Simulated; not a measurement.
# CoO: a response run at many settings, part 2 of 4

This session takes CoO and sets out to find the equilibrium cell, relax to small forces and stress and test how the response depends on the settings, sound and unsound.

DFT PBE+U, scalar-relativistic, plane waves, PAW.

## 3. Relaxing cell and atoms

Input file input.yaml:

```yaml
crystal:
  lattice:
    - [-1.5080001529, 1.5080001529, 2.1072499549]
    - [1.5080001529, -1.5080001529, 2.1072499549]
    - [1.5080001529, 1.5080001529, -2.1072499549]
  atoms:
    - { symbol: Co, position: [0.0, 0.0, 0.0], spin: 2.85 }
    - { symbol: O, position: [0.5, 0.5, 0.0], spin: 0.3 }
basis:
  ecutwfc: 420
kpoints:
  mp_grid: { grid: [20, 20, 20] }
hamiltonian:
  xc: pbe
  hubbard: { sites: [{ species: Co, l: d, u_eff: 3.32 }] }
scf:
  occupations: { method: gaussian, width: 0.1 }
output:
  forces: true
  stress: true
  eigenvalues: true
  populations: true
magnetization:
  spin_polarized: true
relax:
  adjacent_minimum: "off"
  f_tol: 0.005
  max_steps: 80
  cell: { stress_tol: 0.05 }
```

Started as:

```sh
$ dft run input.yaml --threads 1 --pin off --max-ram 3072MiB --backend cpu --events-out ev --progress --plain --runs-dir out
```

Output:

```text
Warning: RAYON_NUM_THREADS=1 ignored (pool sized by the plan → 1); use --threads N
Co: projections on atomic orbitals take those of the free atom [Ne] 3s2 3p6 3d7 4s2, of charge +0.00 (hamiltonian.pseudopotentials.projection_atoms); the dataset's partial waves leave at most 1.4e-6 of an orbital's norm unspanned inside its sphere
O: projections on atomic orbitals take those of the free atom [He] 2s2 2p4, of charge +0.00 (hamiltonian.pseudopotentials.projection_atoms); the dataset's partial waves leave at most 1.9e-8 of an orbital's norm unspanned inside its sphere
Engine: dft, x86_64-unknown-linux-gnu
Pseudopotentials: kind: paw
Pseudopotential: Co, paw, valence charge 17, recommended cutoff 420 eV (normal), Co.paw
Pseudopotential: O, paw, valence charge 6, recommended cutoff 420 eV (normal), O.paw
Functional definition: PBE
  parameter kappa = 0.804
  parameter beta = 0.06672455060314922
  exchange = pbe_x(kappa = kappa, mu = beta*pi^2/3)
  correlation = pbe_c(beta = beta)
Crystal: 2 atoms, lattice volume = 19.168 Å³
Basis set: ecut = 420 eV, 339 PW (Γ), exchange–correlation on 48×48×48 points (8 copies of the dense FFT grid, shifted against one another)
Bands: 18, of which v1, the nominal top of the filled ones, is band 12 counted from 1 (11 counted from 0)
Symmetry: 16 space group operations
Space group: I4/mmm (ITA 139), of the structure as read, at distance tolerance 2.7e-5 Å
Magnetic group: BNS 139.531 (UNI 1191), of the structure as read, at distance tolerance 2.7e-5 Å
k-points: 641 of 8000
Non-local potential: Co, projectors of the file, l = 0: 3, l = 1: 2, l = 2: 3, l = 3: 1
Non-local potential: O, projectors of the file, l = 0: 2, l = 1: 2, l = 2: 1
PAW form: soft (Blöchl's): semilocal exchange-correlation on the pseudo side does not see the compensation charge
PAW one-centre angular grid: Co, 590 points (default); XC on 64 Gauss nodes
PAW one-centre angular grid: O, 110 points (default); XC on 64 Gauss nodes
Initial density: superposition of atomic densities (chi_scale 0.1, normalization cell, long waves kept (reshape's long-wave potential 0.00 eV rms))
Starting moments: Σ|m| = 3.15 μB on 2 of 2 sites
Initial wavefunctions: pseudopotential atomic-orbital guess
Functional: x = pbe(κ = 0.804, μ = 0.2195149727645171), c = pbe(β = 0.06672455060314922)
SCF iter   1: F=—  HF=-5692.048547 eV  |F-HF|=—  |Δ(HF+E_count)|=         —  Δρ=3.31e-1 (↑1.11e-1 ↓3.31e-1)  dr2=2.70e1  dr2_m=3.01e0  M=1.753 μB ∫|m|=1.753 μB  β_m=0.30  ethr=3.10e-3  ⟨swp⟩=5.4  Hψ=96327  notcnv=0
preconditioner: auto → none  [metal: Δε(μ)=0.000 eV  Ē_g=16.432 eV  σ=0.100 eV  W_gap=0.00  n_scr=8 (ndim 8)  ℏωp=32.8 eV  f_vac=0.000  D(μ)=3.99/eV (n_scr^D=64)  sad-step TF]
SCF iter   2: F=—  HF=-5690.216231 eV  |F-HF|=—  |Δ(HF+E_count)|=    1.83e0  Δρ=1.13e-1 (↑5.23e-2 ↓1.13e-1)  dr2=1.42e0  dr2_m=6.47e-1  M=3.000 μB ∫|m|=3.006 μB  β_m=0.30  ethr=3.10e-3  ⟨swp⟩=3.0  Hψ=60987  notcnv=0  defer=1528
SCF iter   3: F=—  HF=-5690.199075 eV  |F-HF|=—  |Δ(HF+E_count)|=   1.72e-2  Δρ=6.87e-2 (↑3.28e-2 ↓6.87e-2)  dr2=2.95e-1  dr2_m=3.21e-1  M=3.000 μB ∫|m|=3.006 μB  β_m=1.00  ethr=3.10e-3  ⟨swp⟩=2.1  Hψ=44747  notcnv=0  defer=1526
SCF iter   4: F=—  HF=-5690.344403 eV  |F-HF|=—  |Δ(HF+E_count)|=   1.45e-1  Δρ=1.61e-2 (↑8.49e-3 ↓1.61e-2)  dr2=2.49e-2  dr2_m=5.90e-3  M=2.984 μB ∫|m|=2.996 μB  β_m=0.30  ethr=1.28e-3  ⟨swp⟩=2.5  Hψ=48219  notcnv=0  defer=1537
SCF iter   5: F=—  HF=-5690.484924 eV  |F-HF|=—  |Δ(HF+E_count)|=   1.41e-1  Δρ=2.12e-2 (↑6.68e-3 ↓2.12e-2)  dr2=6.11e-2  dr2_m=2.06e-2  M=3.000 μB ∫|m|=3.015 μB  β_m=0.30  ethr=1.08e-4  ⟨swp⟩=2.2  Hψ=48067  notcnv=0  defer=1608
SCF iter   6: F=—  HF=-5690.573228 eV  |F-HF|=—  |Δ(HF+E_count)|=   8.83e-2  Δρ=2.26e-2 (↑6.21e-3 ↓2.26e-2)  dr2=1.73e-2  dr2_m=3.48e-2  M=2.998 μB ∫|m|=3.012 μB  β_m=0.30  ethr=1.08e-4  ⟨swp⟩=2.3  Hψ=41270  notcnv=0  defer=1609
SCF iter   7: F=—  HF=-5690.713540 eV  |F-HF|=—  |Δ(HF+E_count)|=   1.40e-1  Δρ=3.67e-2 (↑1.09e-2 ↓3.67e-2)  dr2=1.60e-1  dr2_m=3.00e-2  M=3.000 μB ∫|m|=3.016 μB  β_m=0.30  ethr=7.54e-5  ⟨swp⟩=2.3  Hψ=46158  notcnv=0  defer=1607
SCF iter   8: F=—  HF=-5690.723396 eV  |F-HF|=—  |Δ(HF+E_count)|=   9.86e-3  Δρ=2.09e-2 (↑3.68e-3 ↓2.09e-2)  dr2=4.30e-2  dr2_m=1.48e-2  M=3.000 μB ∫|m|=3.015 μB  β_m=0.30  ethr=7.54e-5  ⟨swp⟩=2.6  Hψ=45831  notcnv=0  defer=1607
SCF iter   9: F=—  HF=-5690.742241 eV  |F-HF|=—  |Δ(HF+E_count)|=   1.88e-2  Δρ=1.41e-2 (↑2.29e-3 ↓1.41e-2)  dr2=1.90e-2  dr2_m=7.58e-3  M=3.000 μB ∫|m|=3.015 μB  β_m=0.30  ethr=7.54e-5  ⟨swp⟩=1.0  Hψ=27614  notcnv=0  defer=1603
Mixer restart at iter 9: flushing history
spin-set hold released at iteration 9 (site moments contracting): the magnetisation degrees of freedom join the quasi-Newton model from the next iteration; the mixer history was flushed
SCF iter  10: F=—  HF=-5690.751584 eV  |F-HF|=—  |Δ(HF+E_count)|=   9.34e-3  Δρ=8.34e-3 (↑3.09e-3 ↓8.34e-3)  dr2=3.61e-3  dr2_m=3.14e-3  M=3.000 μB ∫|m|=3.014 μB  β_m=0.44  ethr=7.54e-5  ⟨swp⟩=2.0  Hψ=32073  notcnv=0  defer=1604
SCF iter  11: F=—  HF=-5690.762839 eV  |F-HF|=—  |Δ(HF+E_count)|=   1.13e-2  Δρ=7.41e-3 (↑1.99e-3 ↓7.41e-3)  dr2=1.08e-2  dr2_m=1.59e-3  M=3.000 μB ∫|m|=3.015 μB  β_m=0.43  ethr=1.57e-5  ⟨swp⟩=2.2  Hψ=45168  notcnv=0  defer=1603
Mixer restart at iter 11: flushing history
SCF iter  12: F=—  HF=-5693.062286 eV  |F-HF|=—  |Δ(HF+E_count)|=         —  Δρ=1.37e-1 (↑3.15e-3 ↓1.37e-1)  dr2=7.25e-1  dr2_m=8.47e-1  M=2.969 μB ∫|m|=2.970 μB  β_m=1.00  ethr=1.57e-5  ⟨swp⟩=2.4  Hψ=37592  notcnv=0  defer=1599
Mixer restart at iter 12: flushing history
SCF iter  13: F=—  HF=-5691.226736 eV  |F-HF|=—  |Δ(HF+E_count)|=    1.84e0  Δρ=1.91e-2 (↑1.42e-2 ↓1.91e-2)  dr2=1.18e-1  dr2_m=2.92e-3  M=2.979 μB ∫|m|=2.980 μB  β_m=0.43  ethr=2.17e-4  ⟨swp⟩=2.9  Hψ=53503  notcnv=0  defer=2007
SCF iter  14: F=—  HF=-5691.208276 eV  |F-HF|=—  |Δ(HF+E_count)|=   1.85e-2  Δρ=1.25e-2 (↑1.07e-2 ↓1.25e-2)  dr2=6.96e-2  dr2_m=4.22e-4  M=2.962 μB ∫|m|=2.962 μB  β_m=0.35  ethr=2.17e-4  ⟨swp⟩=2.0  Hψ=53750  notcnv=0  defer=2013
SCF iter  15: F=—  HF=-5691.192883 eV  |F-HF|=—  |Δ(HF+E_count)|=   1.54e-2  Δρ=2.84e-3 (↑2.53e-3 ↓2.84e-3)  dr2=1.52e-3  dr2_m=4.84e-4  M=2.976 μB ∫|m|=2.977 μB  β_m=0.41  ethr=2.17e-4  ⟨swp⟩=2.2  Hψ=35428  notcnv=0  defer=2013
SCF iter  16: F=—  HF=-5691.192404 eV  |F-HF|=—  |Δ(HF+E_count)|=   4.79e-4  Δρ=1.21e-3 (↑1.21e-3 ↓1.07e-3)  dr2=1.27e-4  dr2_m=1.50e-4  M=2.979 μB ∫|m|=2.979 μB  β_m=0.52  ethr=6.61e-6  ⟨swp⟩=1.3  Hψ=32888  notcnv=0  defer=2009
SCF iter  17: F=—  HF=-5691.192479 eV  |F-HF|=—  |Δ(HF+E_count)|=   7.55e-5  Δρ=4.67e-4 (↑3.22e-4 ↓4.67e-4)  dr2=1.29e-5  dr2_m=2.23e-5  M=2.981 μB ∫|m|=2.982 μB  β_m=0.76  ethr=5.54e-7  ⟨swp⟩=2.0  Hψ=33878  notcnv=0  defer=2009
SCF iter  18: F=—  HF=-5691.192497 eV  |F-HF|=—  |Δ(HF+E_count)|=   1.75e-5  Δρ=8.26e-5 (↑2.78e-5 ↓8.26e-5)  dr2=7.47e-7  dr2_m=4.46e-7  M=2.982 μB ∫|m|=2.982 μB  β_m=0.81  ethr=5.62e-8  ⟨swp⟩=2.3  Hψ=33272  notcnv=0  defer=2009
SCF iter  19: F=—  HF=-5691.192497 eV  |F-HF|=—  |Δ(HF+E_count)|=         —  Δρ=5.33e-6 (↑4.29e-6 ↓5.33e-6)  dr2=3.70e-9  dr2_m=2.48e-9  M=2.982 μB ∫|m|=2.982 μB  β_m=1.00  ethr=3.25e-9  ⟨swp⟩=2.4  Hψ=30357  notcnv=0  defer=2009
Mixer restart at iter 19: flushing history
SCF iter  20: F=—  HF=-5689.936739 eV  |F-HF|=—  |Δ(HF+E_count)|=         —  Δρ=6.23e-2 (↑1.42e-3 ↓6.23e-2)  dr2=1.91e-1  dr2_m=1.72e-1  M=3.000 μB ∫|m|=3.008 μB  ethr=2.17e-4  ⟨swp⟩=1.2  Hψ=23426  notcnv=0  defer=2010
Mixer restart at iter 20: flushing history
SCF iter  21: F=—  HF=-5691.192497 eV  |F-HF|=—  |Δ(HF+E_count)|=         —  Δρ=8.32e-6 (↑4.30e-6 ↓8.32e-6)  dr2=1.32e-8  dr2_m=3.79e-9  M=2.982 μB ∫|m|=2.982 μB  β_m=0.81  ethr=1.61e-11  ⟨swp⟩=4.9  Hψ=96586  notcnv=0  defer=1286
SCF iter  22: F=—  HF=-5691.192497 eV  |F-HF|=—  |Δ(HF+E_count)|=   1.63e-8  Δρ=1.19e-5 (↑9.13e-6 ↓1.19e-5)  dr2=6.46e-8  dr2_m=5.88e-10  M=2.982 μB ∫|m|=2.982 μB  β_m=0.59  ethr=1.61e-11  ⟨swp⟩=2.0  Hψ=48090  notcnv=0  defer=1286  recentre
iter 23 did not close the SCF: its close was put off until two iterations running show no level that it waits for move by more than its bar (scf_convergence_deferred on its scf_iter line)
SCF iter  23: F=-5691.192497 eV  HF=-5691.192497 eV  |F-HF|=2.97e-9  |Δ(HF+E_count)|=   1.35e-8  Δρ=4.29e-6 (↑1.42e-6 ↓4.29e-6)  dr2=3.83e-9  dr2_m=5.98e-10  M=2.982 μB ∫|m|=2.982 μB  β_m=0.58  ethr=1.61e-11  ⟨swp⟩=5.3  Hψ=86227  notcnv=0
SCF iter  24: F=-5691.192497 eV  HF=-5691.192497 eV  |F-HF|=9.91e-11  |Δ(HF+E_count)|=  1.66e-10  Δρ=8.07e-7 (↑8.07e-7 ↓4.07e-7)  dr2=1.09e-10  dr2_m=2.05e-11  M=2.982 μB ∫|m|=2.982 μB  ethr=1.61e-11  ⟨swp⟩=2.0  Hψ=61511  notcnv=0
SCF 1 converged in 24 iterations: F = -5691.192497 eV  dr2 = 1.09e-10
relax step   1: F+E_penalty+E_count = -5691.19249684 eV  Δ(F+E_penalty+E_count) = +0.000e0 eV  max|allowed force component| = 1.578e-30 eV/Å  Δτ_max = 0.0000 Å  P = +10.460 GPa  Ω = 19.168 Å³  (24 SCF iters, dr2 threshold 1.00e-7 eV, accepted)
[... from here on, the SCF cycles and remarks between the steps are left out ...]
relax step   2: F+E_penalty+E_count = -5691.23284196 eV  Δ(F+E_penalty+E_count) = -4.035e-2 eV  max|allowed force component| = 1.578e-30 eV/Å  Δτ_max = 0.0000 Å  P = +4.344 GPa  Ω = 19.733 Å³  energy of the carried Pulay correction = -2.742e-3 eV  (6 SCF iters, dr2 threshold 2.00e-7 eV, accepted)
relax step   3: F+E_penalty+E_count = -5691.25770535 eV  Δ(F+E_penalty+E_count) = -2.486e-2 eV  max|allowed force component| = 6.311e-30 eV/Å  Δτ_max = 0.0000 Å  P = -0.174 GPa  Ω = 20.212 Å³  energy of the carried Pulay correction = -5.077e-3 eV  (7 SCF iters, dr2 threshold 2.00e-7 eV, accepted)
relax step   4: F+E_penalty+E_count = -5691.26168957 eV  Δ(F+E_penalty+E_count) = -3.984e-3 eV  max|allowed force component| = 4.733e-30 eV/Å  Δτ_max = 0.0000 Å  P = -0.354 GPa  Ω = 20.256 Å³  energy of the carried Pulay correction = -5.344e-3 eV  (6 SCF iters, dr2 threshold 2.00e-7 eV, accepted)
relax step   5: F+E_penalty+E_count = -5691.26208817 eV  Δ(F+E_penalty+E_count) = -3.986e-4 eV  max|allowed force component| = 6.903e-31 eV/Å  Δτ_max = 0.0000 Å  P = -0.003 GPa  Ω = 20.229 Å³  energy of the carried Pulay correction = -5.240e-3 eV  (5 SCF iters, dr2 threshold 2.00e-7 eV, accepted)
relax step   6: F+E_penalty+E_count = -5691.27240866 eV  Δ(F+E_penalty+E_count) = -1.032e-2 eV  max|allowed force component| = 1.578e-30 eV/Å  Δτ_max = 0.0000 Å  P = +0.803 GPa  Ω = 20.229 Å³  stress off target by 1.70e0 GPa  SCF on the basis re-selected at this cell (its energy is not comparable with the rows above)  (8 SCF iters)
relax step   7: F+E_penalty+E_count = -5691.27269380 eV  Δ(F+E_penalty+E_count) = -2.851e-4 eV  max|allowed force component| = 3.821e-31 eV/Å  Δτ_max = 0.0000 Å  P = +0.195 GPa  Ω = 20.323 Å³  energy of the carried Pulay correction = -4.681e-4 eV  (5 SCF iters, dr2 threshold 2.00e-7 eV, accepted)
relax step   8: F+E_penalty+E_count = -5691.27259338 eV  Δ(F+E_penalty+E_count) = +1.004e-4 eV  max|allowed force component| = 4.733e-30 eV/Å  Δτ_max = 0.0000 Å  P = +0.012 GPa  Ω = 20.352 Å³  energy of the carried Pulay correction = -6.108e-4 eV  (3 SCF iters, dr2 threshold 2.00e-7 eV, accepted)
relax step   9: F+E_penalty+E_count = -5691.27323289 eV  Δ(F+E_penalty+E_count) = -6.395e-4 eV  max|allowed force component| = 1.578e-30 eV/Å  Δτ_max = 0.0000 Å  P = +0.018 GPa  Ω = 20.352 Å³  stress off target by 1.03e-1 GPa  SCF on the basis re-selected at this cell (its energy is not comparable with the rows above)  (7 SCF iters)
relax step  10: F+E_penalty+E_count = -5691.27321041 eV  Δ(F+E_penalty+E_count) = +2.248e-5 eV  max|allowed force component| = 5.522e-30 eV/Å  Δτ_max = 0.0000 Å  P = -0.002 GPa  Ω = 20.357 Å³  energy of the carried Pulay correction = -2.688e-5 eV  (4 SCF iters, dr2 threshold 2.65e-8 eV, accepted)
relax step  11: F+E_penalty+E_count = -5691.27324133 eV  Δ(F+E_penalty+E_count) = -3.092e-5 eV  max|allowed force component| = 6.311e-30 eV/Å  Δτ_max = 0.0000 Å  P = -0.001 GPa  Ω = 20.357 Å³  stress off target by 4.19e-3 GPa  SCF on the basis re-selected at this cell (its energy is not comparable with the rows above)  (5 SCF iters)
basis re-selected at this cell: Δ(F+E_penalty+E_count) = -3.092e-5 eV, ΔP = +0.001 GPa vs the last step (what re-selecting the basis moved, of the pressure what is left beyond the Pulay correction that the steps carried, after the strain that the cell walked since its last selection, with what the two solves' SCF thresholds leave and, on support functions, any second-order correction that the steps lacked; it is no measure of the basis error at this ecutwfc). This SCF's stress stands 4.19e-3 GPa from its target on what of the cell is left free (relax.cell.stress_tol is 5.00e-2 GPa) and its largest allowed force component is 6.31e-30 eV/Å (relax.f_tol is 5.00e-3 eV/Å): within both
SCF converged after 5 iterations
Magnetization: 2.9996 μB (12.9998 up, 10.0002 down)
Absolute magnetization: 3.0003 μB (∫|ρ↑−ρ↓|, with the PAW one-centre terms)
Spin contamination: 0.0031 ħ² per cell (⟨S²⟩ above its minimum at these occupations)
Per-site moments (μB) at R_I (Å): [(2.583051619353656, 0.8743725576440841), (0.23554052614106927, 0.8743725576440841)]
Free energy (F): -5691.273241 eV
Harris-Foulkes:  -5691.273241 eV  (|F-HF|=4.55e-12)
Internal energy: -5691.273184 eV  (E = F + TS)
E sigma→0 (E₀):  -5691.273213 eV
Entropy (-TS):   -0.000057 eV (-0.029 meV/atom)
Fermi energy:    12.504119 eV
--- Per-component energies (eV) ---
  E_band       = -337.161975
  E_kinetic    = 615.701786
  E_local      = -3516.148265  (includes V_loc(G=0)·N_el)
  E_nonlocal   = 514.693554
  E_hartree    = 1440.795069
  E_xc         = -228.230529
  E_vxc        = -293.213295  (∫ρ·V_xc dr)
  E_hubbard    = 0.486297  (on-site DFT+U / exact-exchange correction)
  E_vhub       = -11.125224  (the Hubbard potential's part of the band-sum identity)
  E_paw        = -1677.104416  (= ΣΔE_a)
  E_vpaw       = -528.663076  (= ΣTr[D̂ρ^β])
  E_aug_tail   = 0.002455  (compensation charges beyond the density's cutoff)
  E_ewald      = -2841.469135
  E_smearing   = -0.000057  (= −TS)
  E_closure    = -0.000000  (closes the sum)
  Σ components = -5691.273241   (vs F -5691.273241, Δ=0.00e0)
--- Forces (eV/Å), atoms counted from 1 ---
  atom   1  Co    -0.00000000     0.00000000     0.00000000
  atom   2  O     -0.00000000    -0.00000000     0.00000000
  max |Σ_I F_I| component: 1.26e-29 eV/Å
--- Stress (GPa, compression-positive) ---
       -0.003416      -0.000000      -0.000000
       -0.000000      -0.003416      -0.000000
        0.000000       0.000000       0.004186
  P = ⅓ Tr σ = -0.0009 GPa (-0.009 kbar)
--- Band table (eV; the first three rows and the last of 1282) ---
  k-point 0 ↑: bands = ["-84.2163", "-48.0314", "-48.0314", "-46.3285", "-6.6876", "6.8012", "7.4377", "8.0625", "8.6921", "8.6921", "10.0693", "10.0693", "10.4806", "13.6362", "29.4454", "29.9022", "30.7924", "30.7924"]
  k-point 1 ↑: bands = ["-84.2162", "-48.0321", "-48.0318", "-46.3288", "-6.6519", "6.7976", "7.2947", "8.0374", "8.6559", "8.6703", "10.0419", "10.0730", "10.5231", "13.9353", "28.6908", "29.6382", "30.0593", "31.7321"]
  k-point 2 ↑: bands = ["-84.2159", "-48.0342", "-48.0330", "-46.3295", "-6.5496", "6.7923", "6.8967", "8.0197", "8.5695", "8.6073", "10.0021", "10.0758", "10.6231", "14.6926", "27.6748", "29.0926", "29.1135", "30.8677"]
  k-point 640 ↓: bands = ["-80.9442", "-44.4824", "-44.4824", "-43.9069", "-5.0969", "6.9613", "9.5195", "9.5195", "11.1497", "11.1497", "12.5363", "13.9526", "15.6982", "19.3021", "22.4081", "25.6022", "29.1516", "29.1516"]
Occupation matrices written to <dir>
--- Relaxed structure (8 steps of the walk, 8 accepted, 3 SCFs on fresh bases) ---
  F+E_penalty+E_count = -5691.27324133 eV   max|allowed force component| = 6.311e-30 eV/Å   (the final SCF, on the basis selected at the relaxed cell)
  cell:  # Å, volume = 20.3570 Å³
    - [-1.4988479146510478, 1.4988479146510478, 2.2653713855750506]
    - [1.4988479146510478, -1.4988479146510478, 2.2653713855750506]
    - [1.4988479146510478, 1.4988479146510478, -2.2653713855750506]
  atoms:
    - { symbol: Co, position: [3.1180218345779917e-38, 2.4944174676623933e-37, 2.8062196511201924e-37] }
    - { symbol: O, position: [0.49999999999999994, 0.49999999999999994, 2.881093041977067e-36] }
--- Löwdin populations: 2 sites ---
  site symbol       q [e]    m [muB]
     0     Co     15.8101     2.6947
     1      O      7.0630     0.2993
  spilling = 0.005517 (of n_electrons = 23.000000)
```

Run time: 7.3 min. Hardware: 1 thread of Intel Xeon Platinum 8488C (Sapphire Rapids), shared host; peak memory 0.89 GiB.

Relaxation path:

| step | E - E(step 1) (eV/cell) | largest force component (eV/Å) | pressure (GPa) | volume (Å³) |
| --- | --- | --- | --- | --- |
| 1 | 0.0000 | 0.0000 | 10.46 | 19.17 |
| 2 | -0.0403 | 0.0000 | 4.34 | 19.73 |
| 3 | -0.0652 | 0.0000 | -0.17 | 20.21 |
| 4 | -0.0692 | 0.0000 | -0.35 | 20.26 |
| 5 | -0.0696 | 0.0000 | 0.00 | 20.23 |
| 6 | -0.0799 | 0.0000 | 0.80 | 20.23 |
| 7 | -0.0802 | 0.0000 | 0.19 | 20.32 |
| 8 | -0.0801 | 0.0000 | 0.01 | 20.35 |
| 9 | -0.0807 | 0.0000 | 0.02 | 20.35 |
| 10 | -0.0807 | 0.0000 | 0.00 | 20.36 |
| 11 | -0.0807 | 0.0000 | 0.00 | 20.36 |

Step 1 is the start. Steps 6, 9, 11 each repeat the geometry before them on a plane-wave basis chosen anew, so the energy can jump there without any move.

Lengths and angles in the start's conventional setting:

|  | before | after | change |
| --- | --- | --- | --- |
| a (Å) | 3.016 | 2.998 | -0.6 % |
| b (Å) | 3.016 | 2.998 | -0.6 % |
| c (Å) | 4.214 | 4.531 | +7.5 % |
| volume (Å³/atom) | 9.58 | 10.18 | +6.2 % |
| shortest distance (Å) | 2.107 | 2.120 | +0.6 % |
| space group (0.01 Å) | I4/mmm | I4/mmm | same |

Forces and stress were held to the start's 16 operations: a distortion of lower symmetry was not tested.

By site:

| atom | moment in the atom's sphere (μB) | Löwdin electrons |
| --- | --- | --- |
| Co1 | 2.58 | 15.81 |
| O2 | 0.24 | 7.06 |

## 4. Relaxing again on a mesh for the new cell

Input file input.yaml:

```yaml
crystal:
  lattice:
    - [-1.4988479147, 1.4988479147, 2.2653713856]
    - [1.4988479147, -1.4988479147, 2.2653713856]
    - [1.4988479147, 1.4988479147, -2.2653713856]
  atoms:
    - { symbol: Co, position: [0.0, 0.0, 0.0], spin: 2.84 }
    - { symbol: O, position: [0.5, 0.5, 0.0], spin: 0.26 }
basis:
  ecutwfc: 420
kpoints:
  mp_grid: { grid: [16, 16, 16] }
hamiltonian:
  xc: pbe
  hubbard: { sites: [{ species: Co, l: d, u_eff: 3.32 }] }
scf:
  occupations: { method: gaussian, width: 0.01 }
output:
  forces: true
  stress: true
  eigenvalues: true
  populations: true
magnetization:
  spin_polarized: true
relax:
  adjacent_minimum: "off"
  f_tol: 0.005
  max_steps: 80
  cell: { stress_tol: 0.05 }
```

Started as:

```sh
$ dft run input.yaml --threads 1 --pin off --max-ram 3072MiB --backend cpu --events-out ev --progress --plain --runs-dir out
```

Output (excerpt; [...] marks lines left out):

```text
Warning: RAYON_NUM_THREADS=1 ignored (pool sized by the plan → 1); use --threads N
Co: projections on atomic orbitals take those of the free atom [Ne] 3s2 3p6 3d7 4s2, of charge +0.00 (hamiltonian.pseudopotentials.projection_atoms); the dataset's partial waves leave at most 1.4e-6 of an orbital's norm unspanned inside its sphere
[...]
  cell:  # Å, volume = 20.3570 Å³
    - [-1.4988479147, 1.4988479147, 2.2653713856]
    - [1.4988479147, -1.4988479147, 2.2653713856]
    - [1.4988479147, 1.4988479147, -2.2653713856]
  atoms:
    - { symbol: Co, position: [0.0, 0.0, 0.0] }
    - { symbol: O, position: [0.5000000000000001, 0.5000000000000001, 0.0] }
--- Löwdin populations: 2 sites ---
  site symbol       q [e]    m [muB]
     0     Co     15.8100     2.6949
     1      O      7.0631     0.2995
  spilling = 0.005517 (of n_electrons = 23.000000)
```

It took 81 s on 1 thread of Intel Xeon Platinum 8488C (Sapphire Rapids), shared host; peak memory 0.66 GiB.

Relaxation path:

| step | energy from step 1 (eV/cell) | largest force component (eV/Å) | pressure (GPa) | volume (Å³) |
| --- | --- | --- | --- | --- |
| 1 | 0.0000 | 0.0000 | 0.01 | 20.36 |
| 2 | 0.0000 | 0.0000 | 0.01 | 20.36 |

Step 1 is the start. Step 2 repeats the geometry before it on a plane-wave basis chosen anew for that cell, so its energy need not be comparable with the rows above.

Lengths and angles in the start's conventional setting:

|  | before | after | change |
| --- | --- | --- | --- |
| a (Å) | 2.998 | 2.998 | 0.0 % |
| b (Å) | 2.998 | 2.998 | 0.0 % |
| c (Å) | 4.531 | 4.531 | 0.0 % |
| volume (Å³/atom) | 10.18 | 10.18 | 0.0 % |
| shortest distance (Å) | 2.120 | 2.120 | 0.0 % |
| space group (0.01 Å) | I4/mmm | I4/mmm | same |

The run keeps the 16 symmetry operations of the start, so it could not have lowered the symmetry.

Site by site:

| atom | moment in the atom's sphere (μB) | Löwdin electrons |
| --- | --- | --- |
| Co1 | 2.58 | 15.81 |
| O2 | 0.24 | 7.06 |

(Part 2 of 4 ends here.)
